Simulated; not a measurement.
# Cu: a γ-surface

Aim: for Cu, map the stacking-fault energy over a (-1 1 0) plane.

Method: DFT PBE, scalar-relativistic, plane waves, PAW.

6 further runs of the same task are left out: 4 that didn't finish, 2 set aside as unsound or not needed.

## 1. Starting point

It takes space group I4/mmm (No. 139, tetragonal). The conventional cell has a = 2.951 Å, b = 2.951 Å, c = 2.759 Å, α = 90.00°, β = 90.00°, γ = 90.00°. Around Cu (site symmetry 4/mmm) lie 10 Cu at 2.50 to 2.76 Å.

Coordinates:

```
Cu
1.0
    -1.47553   -1.47553   -1.37956
    -1.47553   -1.47553    1.37956
    -8.85318    8.85318    0.00000
Cu
6
Direct
  0.50000 0.50000 0.16667
  0.00000 0.00000 0.00000
  0.50000 0.50000 0.50000
  0.00000 0.00000 0.33333
  0.50000 0.50000 0.83333
  0.00000 0.00000 0.66667
```

It goes back to an entry of the Materials Project, which need not be the stable form.

It is built from the cell relaxed beforehand with the same method (12.01 Å³/atom).

## 2. Zero of the scan

input.yaml

```yaml
crystal:
  lattice:
    - [-1.4755302432, -1.4755302432, -1.3795566839]
    - [-1.4755302432, -1.4755302432, 1.3795566839]
    - [-8.8531814594, 8.8531814594, 0.0]
  atoms:
    - { symbol: Cu, position: [0.5, 0.5, 0.1666666667] }
    - { symbol: Cu, position: [0.0, 0.0, 0.0] }
    - { symbol: Cu, position: [0.5, 0.5, 0.5] }
    - { symbol: Cu, position: [0.0, 0.0, 0.3333333333] }
    - { symbol: Cu, position: [0.5, 0.5, 0.8333333333] }
    - { symbol: Cu, position: [0.0, 0.0, 0.6666666667] }
basis:
  ecutwfc: 420
kpoints:
  mp_grid: { grid: [25, 25, 5] }
hamiltonian:
  xc: pbe
scf:
  occupations: { method: gaussian, width: 0.15 }
output:
  forces: true
  stress: true
  eigenvalues: true
```

Run with:

```sh
$ dft run input.yaml --threads 2 --pin off --max-ram 5120MiB --backend cpu --events-out ev --progress --plain --runs-dir out
```

Output, cut to the lines that bear on the results:

```text
Warning: RAYON_NUM_THREADS=2 ignored (pool sized by the plan → 2); use --threads N
[...]
Pseudopotentials: kind: paw
Pseudopotential: Cu, paw, valence charge 19, recommended cutoff 420 eV (normal), Cu.paw
Functional definition: PBE
[...]
Crystal: 6 atoms, lattice volume = 72.085 Å³
Basis set: ecut = 420 eV, 1415 PW (Γ), exchange–correlation on 36×36×180 points (8 copies of the dense FFT grid, shifted against one another)
Bands: 69, of which v1, the nominal top of the filled ones, is band 57 counted from 1 (56 counted from 0)
Symmetry: 48 space group operations
Space group: I4/mmm (ITA 139), of the structure as read, at distance tolerance 4.2e-5 Å
k-points: 507 of 3125
[...]
SCF converged after 6 iterations
Free energy (F): -39750.844815 eV
[...]
E sigma→0 (E₀):  -39750.834762 eV
Entropy (-TS):   -0.020106 eV (-3.351 meV/atom)
Fermi energy:    16.400614 eV
[...]
--- Forces (eV/Å), atoms counted from 1 ---
  atom   1  Cu     0.00000000     0.00000000     0.00000000
  atom   2  Cu     0.00000000     0.00000000     0.00000000
  atom   3  Cu     0.00000000    -0.00000000     0.00000000
  atom   4  Cu     0.00000000     0.00000000    -0.00000000
  atom   5  Cu     0.00000000    -0.00000000    -0.00000000
  atom   6  Cu     0.00000000    -0.00000000     0.00000000
[...]
--- Stress (GPa, compression-positive) ---
       -0.044348       0.040688       0.000000
        0.040688      -0.044348       0.000000
       -0.000000      -0.000000       0.054139
  P = ⅓ Tr σ = -0.0115 GPa (-0.115 kbar)
--- Band table (eV; the first three rows and the last of 507) ---
[...]
```

It took 17 s on 2 threads of AMD EPYC 9R45 (Zen 5), shared host; peak memory 1.7 GiB.

The cell is repeated 6 times, 6 atoms in all. Reference values: F = -39750.8448 eV; pressure -0.01 GPa; largest force 0.000 eV/Å; gap on the mesh none (metal).

## 3. Changed: n_extra_bands 4

input.yaml: that of step 2 with these lines changed.

```diff
@@ -20,5 +20,6 @@
   occupations: { method: gaussian, width: 0.15 }
+  n_extra_bands: 4
 output:
   forces: true
+  eigenvalues: true
   stress: true
-  eigenvalues: true
```

Run with:

```sh
$ dft run input.yaml --threads 2 --pin off --max-ram 5120MiB --backend cpu --events-out ev --progress --plain --runs-dir out
```

Output, cut to the lines that bear on the results:

```text
Warning: RAYON_NUM_THREADS=2 ignored (pool sized by the plan → 2); use --threads N
scf.n_extra_bands = 4 over 57 filled bands (N_el = 114.0): the run solves 61 bands
[...]
[... 3 set-up lines as earlier in the session ...]
[...]
Crystal: 6 atoms, lattice volume = 72.085 Å³
[...]
  atom   3  Cu     0.00000000     0.00000000     0.00000000
  atom   4  Cu    -0.00000000     0.00000000     0.00000000
  atom   5  Cu     0.00000000    -0.00000000    -0.00000000
  atom   6  Cu     0.00000000     0.00000000    -0.00000000
[...]
--- Stress (GPa, compression-positive) ---
       -0.044361       0.040691      -0.000000
        0.040691      -0.044361       0.000000
       -0.000000       0.000000       0.054144
  P = ⅓ Tr σ = -0.0115 GPa (-0.115 kbar)
--- Band table (eV; the first three rows and the last of 507) ---
[...]
```

Wall time 13 s (2 threads of AMD EPYC 9R45 (Zen 5), shared host); peak memory 1.6 GiB.

| run | ending | energy change | pressure (GPa) | gap (eV) | force (eV/Å) | cycles | time |
| --- | --- | --- | --- | --- | --- | --- | --- |
| step 2 | converged | 0 | 0.0 | 0.00 | 0.00 | 6 | 17 s |
| variant | converged | 0.0 meV/atom | 0.0 | 0.00 | 0.00 | 6 | 13 s |

Energy and cycle count are those of the reference, so the change (band count) left the result and the number of cycles as they were.

## 4. Next: a γ-surface

The cut lies on the cell's a–b face, a (-1 1 0) plane of area 5.76 Å², between layers 2.09 Å apart (Cu below, Cu above); the cell is 12.5 Å thick. Vector c is tilted by p·a + q·b with the atoms' Cartesian places fixed: one unrelaxed fault per cell.

## 5. At p = 0.000, q = 0.333

input.yaml

```yaml
crystal:
  lattice:
    - [-1.4755302432, -1.4755302432, -1.3795566839]
    - [-1.4755302432, -1.4755302432, 1.3795566839]
    - [-9.3450248738, 8.361338045, 0.459852228]
  atoms:
    - { symbol: Cu, position: [0.5, 0.4722277778, 0.0833166667] }
    - { symbol: Cu, position: [0.0, -0.30555, 0.91665] }
    - { symbol: Cu, position: [0.5, 0.3611166667, 0.41665] }
    - { symbol: Cu, position: [0.0, -0.0833277778, 0.2499833333] }
    - { symbol: Cu, position: [0.5, 0.2500055556, 0.7499833333] }
    - { symbol: Cu, position: [0.0, -0.1944388889, 0.5833166667] }
basis:
  ecutwfc: 420
kpoints:
  mp_grid: { grid: [25, 25, 5] }
hamiltonian:
  xc: pbe
scf:
  occupations: { method: gaussian, width: 0.15 }
output:
  forces: true
  stress: true
  eigenvalues: true
```

Run with:

```sh
$ dft run input.yaml --threads 2 --pin off --max-ram 5120MiB --backend cpu --events-out ev --progress --plain --runs-dir out
```

Output, cut to the lines that bear on the results:

```text
Warning: RAYON_NUM_THREADS=2 ignored (pool sized by the plan → 2); use --threads N
[...]
[... 3 set-up lines as earlier in the session ...]
[...]
Crystal: 6 atoms, lattice volume = 72.085 Å³
Basis set: ecut = 420 eV, 1411 PW (Γ), exchange–correlation on 36×36×180 points (8 copies of the dense FFT grid, shifted against one another)
[...]
  atom   3  Cu     0.00088365    -0.00040810    -0.00077989
  atom   4  Cu    -0.01644802     0.00769869    -0.00376719
  atom   5  Cu     0.01644802    -0.00769869     0.00376719
  atom   6  Cu    -0.00088365     0.00040810     0.00077989
[...]
--- Stress (GPa, compression-positive) ---
        1.606097      -0.175349       1.518641
       -0.175349       0.873301      -0.410205
        1.518641      -0.410205      -0.808628
  P = ⅓ Tr σ = 0.5569 GPa (5.569 kbar)
--- Band table (eV; the first three rows and the last of 1563) ---
[...]
```

Run time: 64 s. Hardware: 2 threads of AMD EPYC 9R45 (Zen 5), shared host; peak memory 4.5 GiB.

## 6. Point p = 0.333, q = 0.333

input.yaml

```yaml
crystal:
  lattice:
    - [-1.4755302432, -1.4755302432, -1.3795566839]
    - [-1.4755302432, -1.4755302432, 1.3795566839]
    - [-9.8368682882, 7.8694946306, 0.0]
  atoms:
    - { symbol: Cu, position: [0.4722277778, 0.4722277778, 0.0833166667] }
    - { symbol: Cu, position: [-0.30555, -0.30555, 0.91665] }
    - { symbol: Cu, position: [0.3611166667, 0.3611166667, 0.41665] }
    - { symbol: Cu, position: [-0.0833277778, -0.0833277778, 0.2499833333] }
    - { symbol: Cu, position: [0.2500055556, 0.2500055556, 0.7499833333] }
    - { symbol: Cu, position: [-0.1944388889, -0.1944388889, 0.5833166667] }
basis:
  ecutwfc: 420
kpoints:
  mp_grid: { grid: [25, 25, 5] }
hamiltonian:
  xc: pbe
scf:
  occupations: { method: gaussian, width: 0.15 }
output:
  forces: true
  stress: true
  eigenvalues: true
```

Run with:

```sh
$ dft run input.yaml --threads 2 --pin off --max-ram 5120MiB --backend cpu --events-out ev --progress --plain --runs-dir out
```

Output, cut to the lines that bear on the results:

```text
Warning: RAYON_NUM_THREADS=2 ignored (pool sized by the plan → 2); use --threads N
[...]
[... 3 set-up lines as earlier in the session ...]
[...]
Crystal: 6 atoms, lattice volume = 72.085 Å³
Basis set: ecut = 420 eV, 1411 PW (Γ), exchange–correlation on 36×36×180 points (8 copies of the dense FFT grid, shifted against one another)
[...]
  atom   3  Cu     0.00057105    -0.00074340    -0.00000000
  atom   4  Cu    -0.03375578     0.02860969    -0.00000000
  atom   5  Cu     0.03375578    -0.02860969     0.00000000
  atom   6  Cu    -0.00057105     0.00074340     0.00000000
[...]
--- Stress (GPa, compression-positive) ---
        0.509594      -2.584900       0.000000
       -2.584900       7.096516       0.000000
        0.000000       0.000000      -1.532280
  P = ⅓ Tr σ = 2.0246 GPa (20.246 kbar)
--- Band table (eV; the first three rows and the last of 819) ---
[...]
```

It took 30 s on 2 threads of AMD EPYC 9R45 (Zen 5), shared host; peak memory 2.5 GiB.

## 7. At p = 0.333, q = 0.667

input.yaml

```yaml
crystal:
  lattice:
    - [-1.4755302432, -1.4755302432, -1.3795566839]
    - [-1.4755302432, -1.4755302432, 1.3795566839]
    - [-10.3287117026, 7.3776512162, 0.459852228]
  atoms:
    - { symbol: Cu, position: [0.4722277778, 0.4444555556, 0.0833166667] }
    - { symbol: Cu, position: [-0.30555, -0.6111, 0.91665] }
    - { symbol: Cu, position: [0.3611166667, 0.2222333333, 0.41665] }
    - { symbol: Cu, position: [-0.0833277778, -0.1666555556, 0.2499833333] }
    - { symbol: Cu, position: [0.2500055556, 1.11111e-05, 0.7499833333] }
    - { symbol: Cu, position: [-0.1944388889, -0.3888777778, 0.5833166667] }
basis:
  ecutwfc: 420
kpoints:
  mp_grid: { grid: [25, 25, 5] }
hamiltonian:
  xc: pbe
scf:
  occupations: { method: gaussian, width: 0.15 }
output:
  forces: true
  stress: true
  eigenvalues: true
```

Run with:

```sh
$ dft run input.yaml --threads 2 --pin off --max-ram 5120MiB --backend cpu --events-out ev --progress --plain --runs-dir out
```

Output, cut to the lines that bear on the results:

```text
Warning: crystal.symmetry: narrowed to the stabiliser of the k-point mesh — unitary ops 4 → 2; excluded 2 operations that carry a point of the 25×25×5 mesh (shift [0, 0, 0]) off the mesh (the run samples exactly the mesh kpoints.mp_grid names, as under crystal.symmetry.detect: false, and [...]
Warning: RAYON_NUM_THREADS=2 ignored (pool sized by the plan → 2); use --threads N
[...]
[... 3 set-up lines as earlier in the session ...]
[...]
Crystal: 6 atoms, lattice volume = 72.085 Å³
[...]
Fermi energy:    16.399650 eV
[...]
--- Forces (eV/Å), atoms counted from 1 ---
  atom   1  Cu    -1.39567428     1.39616418     0.68677692
  atom   2  Cu     1.39567428    -1.39616418    -0.68677692
  atom   3  Cu    -0.00096213     0.00095588     0.00150521
  atom   4  Cu    -0.03789777     0.03787529     0.00703482
  atom   5  Cu     0.03789777    -0.03787529    -0.00703482
  atom   6  Cu     0.00096213    -0.00095588    -0.00150521
[...]
--- Stress (GPa, compression-positive) ---
        4.839598      -4.960449      -2.369809
       -4.960449       4.856941       2.371913
       -2.369809       2.371913      -1.002208
  P = ⅓ Tr σ = 2.8981 GPa (28.981 kbar)
--- Band table (eV; the first three rows and the last of 1563) ---
[...]
```

It took 55 s on 2 threads of AMD EPYC 9R45 (Zen 5), shared host; peak memory 4.5 GiB.

## 8. At p = 0.000, q = 0.167

input.yaml

```yaml
crystal:
  lattice:
    - [-1.4755302432, -1.4755302432, -1.3795566839]
    - [-1.4755302432, -1.4755302432, 1.3795566839]
    - [-9.0991031666, 8.6072597522, 0.229926114]
  atoms:
    - { symbol: Cu, position: [0.5, 0.4861138889, 0.0833166667] }
    - { symbol: Cu, position: [0.0, -0.152775, 0.91665] }
    - { symbol: Cu, position: [0.5, 0.4305583333, 0.41665] }
    - { symbol: Cu, position: [0.0, -0.0416638889, 0.2499833333] }
    - { symbol: Cu, position: [0.5, 0.3750027778, 0.7499833333] }
    - { symbol: Cu, position: [0.0, -0.0972194444, 0.5833166667] }
basis:
  ecutwfc: 420
kpoints:
  mp_grid: { grid: [25, 25, 5] }
hamiltonian:
  xc: pbe
scf:
  occupations: { method: gaussian, width: 0.15 }
output:
  forces: true
  stress: true
  eigenvalues: true
```

Run with:

```sh
$ dft run input.yaml --threads 2 --pin off --max-ram 5120MiB --backend cpu --events-out ev --progress --plain --runs-dir out
```

Output, cut to the lines that bear on the results:

```text
[...]
SCF converged after 7 iterations
Free energy (F): -39750.820193 eV
[...]
E sigma→0 (E₀):  -39750.810168 eV
Entropy (-TS):   -0.020050 eV (-3.342 meV/atom)
Fermi energy:    16.401342 eV
[...]
--- Forces (eV/Å), atoms counted from 1 ---
  atom   1  Cu    -0.10829273     0.03127947    -0.27703258
  atom   2  Cu     0.10829273    -0.03127947     0.27703258
  atom   3  Cu     0.00055860    -0.00009726    -0.00084742
  atom   4  Cu    -0.00829928    -0.00021980    -0.00366502
  atom   5  Cu     0.00829928     0.00021980     0.00366502
  atom   6  Cu    -0.00055860     0.00009726     0.00084742
[...]
--- Stress (GPa, compression-positive) ---
        0.705731      -0.050622       1.159894
       -0.050621       0.068628      -0.776799
        1.159894      -0.776799      -0.234105
  P = ⅓ Tr σ = 0.1801 GPa (1.801 kbar)
--- Band table (eV; the first three rows and the last of 1563) ---
[...]
```

It took 53 s on 2 threads of AMD EPYC 9R45 (Zen 5), shared host; peak memory 4.5 GiB.

## 9. p = 0.000, q = 0.500

input.yaml

```yaml
crystal:
  lattice:
    - [-1.4755302432, -1.4755302432, -1.3795566839]
    - [-1.4755302432, -1.4755302432, 1.3795566839]
    - [-9.590946581, 8.1154163378, 0.689778342]
  atoms:
    - { symbol: Cu, position: [0.5, 0.4583416667, 0.0833166667] }
    - { symbol: Cu, position: [0.0, -0.458325, 0.91665] }
    - { symbol: Cu, position: [0.5, 0.291675, 0.41665] }
    - { symbol: Cu, position: [0.0, -0.1249916667, 0.2499833333] }
    - { symbol: Cu, position: [0.5, 0.1250083333, 0.7499833333] }
    - { symbol: Cu, position: [0.0, -0.2916583333, 0.5833166667] }
basis:
  ecutwfc: 420
kpoints:
  mp_grid: { grid: [25, 25, 5] }
hamiltonian:
  xc: pbe
scf:
  occupations: { method: gaussian, width: 0.15 }
output:
  forces: true
  stress: true
  eigenvalues: true
```

Run with:

```sh
$ dft run input.yaml --threads 2 --pin off --max-ram 5120MiB --backend cpu --events-out ev --progress --plain --runs-dir out
```

Output, cut to the lines that bear on the results:

```text
Warning: crystal.symmetry: narrowed to the stabiliser of the k-point mesh — unitary ops 4 → 2; excluded 2 operations that carry a point of the 25×25×5 mesh (shift [0, 0, 0]) off the mesh (the run samples exactly the mesh kpoints.mp_grid names, as under crystal.symmetry.detect: false, and [...]
Warning: RAYON_NUM_THREADS=2 ignored (pool sized by the plan → 2); use --threads N
[...]
[... 3 set-up lines as earlier in the session ...]
[...]
Crystal: 6 atoms, lattice volume = 72.085 Å³
[...]
Fermi energy:    16.405290 eV
[...]
--- Forces (eV/Å), atoms counted from 1 ---
  atom   1  Cu    -0.25884941     0.25900388    -0.00010901
  atom   2  Cu     0.25884941    -0.25900388     0.00010901
  atom   3  Cu     0.00037920    -0.00038079     0.00000078
  atom   4  Cu    -0.01599641     0.01597765    -0.00000224
  atom   5  Cu     0.01599641    -0.01597765     0.00000224
  atom   6  Cu    -0.00037920     0.00038079    -0.00000078
[...]
--- Stress (GPa, compression-positive) ---
        1.669388      -0.209710       0.722408
       -0.209710       1.653758       0.709971
        0.722408       0.709971      -1.103726
  P = ⅓ Tr σ = 0.7398 GPa (7.398 kbar)
--- Band table (eV; the first three rows and the last of 1563) ---
[...]
```

It took 59 s on 2 threads of AMD EPYC 9R45 (Zen 5), shared host; peak memory 4.5 GiB.

[end of part 1 of 3]
